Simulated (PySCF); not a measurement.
**Si in PySCF: the effect of exact exchange share**

Si:

```
CELL_PARAMETERS angstrom
0.00000 2.72185 2.72185
2.72185 0.00000 2.72185
2.72185 2.72185 0.00000
ATOMIC_POSITIONS crystal
Si 0.50000 0.50000 0.50000
Si 0.75000 0.75000 0.75000
```

Alike in all runs:

| Property | Result |
| --- | --- |
| Program | PySCF 2.14.0 |
| Task | atomic charges |
| Potentials or basis | DZVP-MOLOPT-HYB/GTH-HYB (UZH) (potentials made for PBE0) |
| k mesh | 3 × 3 × 3 |
| Occupations | fixed |
| Spin | no spin polarisation |

```tsv
exact exchange share	functional	gap on the mesh (eV)
0.05	PBE0 form with 5 % exact exchange	1.10
0.1	PBE0 form with 10 % exact exchange	1.40
0.15	PBE0 form with 15 % exact exchange	1.71
0.25	PBE0 form with 25 % exact exchange	2.33
0.35	PBE0 form with 35 % exact exchange	?
0.5	PBE0 form with 50 % exact exchange	3.90
0.75	PBE0 form with 75 % exact exchange	5.52
1	PBE0 form with 100 % exact exchange	7.17
```

Task: What does the run with exact exchange share 0.35 give?

Result: gap on the mesh 2.95 eV.

Worked out: A straight line through the other rows of the gap on the mesh, of slope 6.38 eV per unit of exact exchange share, gives 2.99 eV, against the run's 2.95.

Caveats: all runs use coarse meshes; on so small a mesh gaps with full-range exact exchange can be off by tenths of an eV to over 1 eV; an odd mesh through Γ misses points on the zone boundary, where band edges often lie; the basis of atomic orbitals isn't converged, which shifts pressures, moduli and gaps.

Timing: 8 timed runs behind this (inputs of 2 atoms) took 57 s to 4.3 min of wall time each (median 66 s), on 4 threads of AMD EPYC (Zen 3). The hosts were shared with other jobs.
